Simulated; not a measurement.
# AsH+ (doublet): correlated methods under varied settings at distance As1–H2 = 1.902 Å

What do other methods and options give for AsH+ (doublet) at this geometry, and how long do they take?

Program: an electronic-structure code, Gaussian basis. Level of theory: the settings change from run to run. These are calculated values, not measurements.

16 further runs of the same task are left out: 13 that didn't finish, 3 set aside as unsound or not needed.

### 1 The system

The geometry derives from a PBE0/def2-TZVP stationary point (not a proven minimum). One bond is set to the value named and the two fragments are kept rigid. No spin-orbit coupling is included. The filled d shell of As may be among the frozen orbitals whatever the setting's name suggests; the logs give the count.

2 atoms, charge 1, spin multiplicity 2.

Atoms are counted from 1 here; the program's logs count them from 0.

No contacts short enough for the rule that draws bonds.

Geometry (Å):

```
As    0.0000    0.0000    0.0000
H     0.0000    0.0000    1.9020
```

### 2 CCSDT on UHF/STO-3G

File in.yaml:

```yaml
crystal:
  periodic: [false, false, false]
  atoms:
    - {symbol: As, position_ang: [0.000000, 0.000000, 0.000000]}
    - {symbol: H, position_ang: [0.000000, 0.000000, 1.902000]}
basis:
  gaussian: {orbitals: STO-3G}
total_charge: 1
magnetization: {spin_polarized: true, initial_magnetization: 1}
correlation: {method: ccsdt, electrons: valence}
scf: {lower_state_search: off}
output: {forces: true}
```

Run with:

```bash
$ dft run in.yaml --threads 1 --pin off --events-out ev --progress --plain --max-ram 2393MiB
```

Log, cut to the lines that bear on the results:

```text
Functional definition: HF
  name "HF"
  cite "Fock, Z. Phys. 61, 126 (1930) doi:10.1007/BF01340294"
  parent pbe
[...]
203 factors; integrals over basis functions are off by at most 4.5e-8 eV
[...]
mean field -60124.24051349 eV, -2209.5250851967 hartree, gradient 9.3e-7 eV, S^2 0.900807; 0 other end points of the search recorded, 0 dependent functions left out
9 core orbitals not correlated: weight in the atoms' cores, before any rotation towards them, 1.000 or more for the frozen orbitals, at most 0.000 for the correlated occupied ones
reference -60124.24051349 eV, -2209.5250851967 hartree; 8, 7 occupied and 2, 3 virtual orbitals, 203 factors
second order -0.62885692 eV of doubles, -0.00000000 eV of singles
cycle   1  -0.90986489 eV  change   -2.8e-1 eV  update   6.9e-2
[...]
cycle  18  -1.33611219 eV  change   -8.4e-8 eV  update   8.1e-8
[...]
Total energy: -60125.57662567 eV, -2209.5741864139 hartree
Atom 0 at     0.000000     0.000000     0.000000 Å, force    -0.000000     0.000000     3.532777 eV/Å
Atom 1 at     0.000000     0.000000     1.902000 Å, force     0.000000     0.000000    -3.532777 eV/Å
Dipole moment:     0.000000     0.000000     0.210509 e Å
Checks for a lower state left out: starts, cluster_reference, orbital_swaps, neighbouring_geometries, increment
```

It took 0.6 s on 1 thread of Arm Neoverse V2, shared host.

From the report: ⟨S²⟩ of the determinant 0.901 (pure doublet: 0.75); correlation -1.3361 eV; T1 0.032; largest double amplitude 0.21.

### 3 MP2 on ROHF/cc-pVTZ

File in.yaml:

```yaml
crystal:
  periodic: [false, false, false]
  atoms:
    - {symbol: As, position_ang: [0.000000, 0.000000, 0.000000]}
    - {symbol: H, position_ang: [0.000000, 0.000000, 1.902000]}
basis:
  gaussian: {orbitals: cc-pVTZ}
total_charge: 1
magnetization: {spin_polarized: false, initial_magnetization: 1}
correlation: {method: mp2, electrons: valence}
accuracy: high
scf: {lower_state_search: full}
```

The command is unchanged.

Log, cut to the lines that bear on the results:

```text
Functional definition: HF
  name "HF"
  cite "Fock, Z. Phys. 61, 126 (1930) doi:10.1007/BF01340294"
  parent pbe
[...]
711 factors; integrals over basis functions are off by at most 4.3e-9 eV
[...]
mean field -60801.95018520 eV, -2234.4304562639 hartree, gradient 5.6e-8 eV, S^2 0.750000; 5 other end points of the search recorded, 0 dependent functions left out
[...]
9 core orbitals not correlated: weight in the atoms' cores, before any rotation towards them, 1.000 or more for the frozen orbitals, at most 0.000 for the correlated occupied ones
reference -60801.95018520 eV, -2234.4304562639 hartree; 8, 7 occupied and 40, 41 virtual orbitals, 711 factors
second order -4.08300893 eV of doubles, -0.07692086 eV of singles
Total energy: -60806.11011498 eV, -2234.5833308638 hartree
```

It took 1.6 s on 1 thread of Arm Neoverse V2, shared host.

### 4 NEVPT2(3,6)/6-31G*

File in.yaml:

```yaml
crystal:
  periodic: [false, false, false]
  atoms:
    - {symbol: As, position_ang: [0.000000, 0.000000, 0.000000]}
    - {symbol: H, position_ang: [0.000000, 0.000000, 1.902000]}
basis:
  gaussian: {orbitals: "6-31G*"}
total_charge: 1
magnetization: {spin_polarized: false, initial_magnetization: 1}
correlation: {method: sc_nevpt2, electrons: outside_noble_gas, active_space: {window: {electrons: 3, orbitals: 6}}}
```

Launched as before.

Log:

```text
Functional definition: HF
  name "HF"
  cite "Fock, Z. Phys. 61, 126 (1930) doi:10.1007/BF01340294"
  parent pbe
  exchange = exact_x
  correlation = 0
363 factors; integrals over basis functions are off by at most 7.1e-4 eV
mean field evaluation 1: about -60792.5855 eV, gradient 7.4e0 eV
mean field evaluation 2: about -60792.5953 eV, gradient 7.4e0 eV
mean field evaluation 4: about -60792.7565 eV, gradient 6.5e-1 eV
mean field evaluation 8: about -60792.7577 eV, gradient 3.7e-4 eV
mean field evaluation 16: about -60792.7577 eV, gradient 8.4e-4 eV
mean field -60792.75771017 eV, -2234.0926390377 hartree, gradient 2.7e-6 eV, S^2 0.750000; 2 other end points of the search recorded, 0 dependent functions left out
reference -60792.75771017 eV, -2234.0926390377 hartree; 17, 16 occupied and 20, 21 virtual orbitals, 363 factors
state -60793.73293105 eV, -2234.1284777438 hartree
state -60793.73293105 eV, -2234.1284777438 hartree; corrected -60794.93103227 eV, -2234.1725071515 hartree
Total energy: -60794.93103227 eV, -2234.1725071515 hartree
```

Run time: 1.6 s. Hardware: 1 thread of Arm Neoverse V2, shared host.

From the report: 46 determinants; active occupations 1.91, 1.00, 0.09, 0.00, 0.00, 0.00.

### 5 CCSDTQ on UHF/STO-3G

File in.yaml:

```yaml
crystal:
  periodic: [false, false, false]
  atoms:
    - {symbol: As, position_ang: [0.000000, 0.000000, 0.000000]}
    - {symbol: H, position_ang: [0.000000, 0.000000, 1.902000]}
basis:
  gaussian: {orbitals: STO-3G}
total_charge: 1
magnetization: {spin_polarized: true, initial_magnetization: 1}
correlation: {method: ccsdtq, electrons: outside_noble_gas, diis_vectors: 2}
scf: {omitted_lower_state_checks: [cluster_reference]}
```

Launched as before.

Log, cut to the lines that bear on the results:

```text
Functional definition: HF
  name "HF"
  cite "Fock, Z. Phys. 61, 126 (1930) doi:10.1007/BF01340294"
  parent pbe
[...]
203 factors; integrals over basis functions are off by at most 4.5e-8 eV
[...]
mean field -60124.24051349 eV, -2209.5250851967 hartree, gradient 9.3e-7 eV, S^2 0.900807; 4 other end points of the search recorded, 0 dependent functions left out
14 core orbitals not correlated: weight in the atoms' cores, before any rotation towards them, 1.000 or more for the frozen orbitals, at most 0.000 for the correlated occupied ones
reference -60124.24051349 eV, -2209.5250851967 hartree; 3, 2 occupied and 2, 3 virtual orbitals, 203 factors
second order -0.62342845 eV of doubles, -0.00000000 eV of singles
cycle   1  -0.90438139 eV  change   -2.8e-1 eV  update   6.9e-2
[...]
cycle  22  -1.33131605 eV  change   -1.1e-7 eV  update   2.0e-7
Total energy: -60125.57182953 eV, -2209.5740101591 hartree
Checks for a lower state left out: cluster_reference
```

It took 3 s on 1 thread of Arm Neoverse V2, shared host.

From the report: ⟨S²⟩ of the determinant 0.901 (pure doublet: 0.75); correlation -1.3313 eV; T1 0.055; largest double amplitude 0.21.

### 6 CCSD(T) on ROHF/cc-pVDZ

File in.yaml:

```yaml
crystal:
  periodic: [false, false, false]
  atoms:
    - {symbol: As, position_ang: [0.000000, 0.000000, 0.000000]}
    - {symbol: H, position_ang: [0.000000, 0.000000, 1.902000]}
basis:
  gaussian: {orbitals: cc-pVDZ}
total_charge: 1
magnetization: {spin_polarized: false, initial_magnetization: 1}
correlation: {method: ccsd_t, electrons: all}
output: {forces: true}
```

The command is unchanged.

Log, cut to the lines that bear on the results:

```text
Functional definition: HF
  name "HF"
  cite "Fock, Z. Phys. 61, 126 (1930) doi:10.1007/BF01340294"
  parent pbe
[...]
375 factors; integrals over basis functions are off by at most 9.3e-4 eV
[...]
mean field -60799.97210848 eV, -2234.3577632853 hartree, gradient 1.6e-6 eV, S^2 0.750000; 3 other end points of the search recorded, 0 dependent functions left out
[...]
determinant -60799.97210848 eV, -2234.3577632853 hartree, with singles and doubles -60803.23596650 eV, -2234.4777078554 hartree
determinant -60797.17620625 eV, -2234.2550157737 hartree, with singles and doubles -60800.21109337 eV, -2234.3665458182 hartree
reference -60799.97210848 eV, -2234.3577632853 hartree; 17, 16 occupied and 15, 16 virtual orbitals, 375 factors
second order -2.51872920 eV of doubles, -0.06924544 eV of singles
cycle   1  -3.26379344 eV  change    6.5e-5 eV  update   6.8e-4
[...]
cycle   9  -3.26395515 eV  change    8.0e-7 eV  update   3.8e-7
perturbative correction -0.08666431 eV, -0.0031848547 hartree
[...]
Total energy: -60803.32272794 eV, -2234.4808962792 hartree
Atom 0 at     0.000000     0.000000     0.000000 Å, force    -0.000000    -0.000000     2.867693 eV/Å
Atom 1 at     0.000000     0.000000     1.902000 Å, force    -0.000000    -0.000000    -2.867693 eV/Å
Dipole moment:    -0.000000     0.000000     0.136754 e Å
```

It took 4.9 s on 1 thread of Arm Neoverse V2, shared host.

From the report: correlation -3.3506 eV; T1 0.009; largest double amplitude 0.16.

### 7 BCCD/def2-SVPD

File in.yaml:

```yaml
crystal:
  periodic: [false, false, false]
  atoms:
    - {symbol: As, position_ang: [0.000000, 0.000000, 0.000000]}
    - {symbol: H, position_ang: [0.000000, 0.000000, 1.902000]}
basis:
  gaussian: {orbitals: def2-SVPD}
total_charge: 1
magnetization: {spin_polarized: true, initial_magnetization: 1}
hamiltonian: {xc: {name: PBE}}
correlation: {method: bccd, electrons: valence, diis_vectors: 4}
```

Launched as before.

Log, cut to the lines that bear on the results:

```text
Functional definition: PBE
  name "PBE"
  cite "Perdew, Burke & Ernzerhof, Phys. Rev. Lett. 77, 3865 (1996) doi:10.1103/PhysRevLett.77.3865"
  parent pbe
[...]
438 factors; integrals over basis functions are off by at most 1.1e-3 eV
[...]
mean field -60829.00252877 eV, -2235.4246115534 hartree, gradient 4.2e-6 eV, S^2 0.754647; 8 other end points of the search recorded, 0 dependent functions left out
9 core orbitals not correlated: weight in the atoms' cores, before any rotation towards them, 1.000 or more for the frozen orbitals, at most 0.000 for the correlated occupied ones
reference -60792.88717891 eV, -2234.0973969259 hartree; 8, 7 occupied and 29, 30 virtual orbitals, 438 factors
second order -5.51620842 eV of doubles, -0.36266142 eV of singles
cycle   1  -5.75096179 eV  change    1.1e-1 eV  update   6.8e-2
[...]
cycle  12  -6.06644416 eV  change    4.5e-6 eV  update   1.1e-5
Total energy: -60798.95362306 eV, -2234.3203346367 hartree
```

Wall time 2.7 s (1 thread of Arm Neoverse V2, shared host).

From the report: ⟨S²⟩ of the determinant 0.755 (pure doublet: 0.75); correlation -6.0664 eV; largest double amplitude 0.14.

### 8 All runs side by side

| level | correlated | functions | energy (eV) | time |
| --- | --- | --- | --- | --- |
| CCSDT on UHF/STO-3G | valence | 19 | -60125.5766 | 0.6 s |
| MP2 on ROHF/cc-pVTZ | valence | 57 | -60806.1101 | 1.6 s |
| NEVPT2(3,6)/6-31G* | outside noble gas | 37 | -60794.9310 | 1.6 s |
| CCSDTQ on UHF/STO-3G | outside noble gas | 19 | -60125.5718 | 3 s |
| CCSD(T) on ROHF/cc-pVDZ | all | 32 | -60803.3227 | 4.9 s |
| BCCD/def2-SVPD (on PBE orbitals) | valence | 46 | -60798.9536 | 2.7 s |

### 9 Summary of results

| quantity | value |
| --- | --- |
| runs | 6 |
| quickest | CCSDT on UHF/STO-3G, 0.6 s |
| slowest | CCSD(T) on ROHF/cc-pVDZ, 4.9 s |

**Reading.** Total energies in different bases, with other cores or another treatment of relativity can't be set against each other. CCSD(T) on ROHF/cc-pVDZ took 8 times as long as CCSDT on UHF/STO-3G; the jobs differ in more than the method.
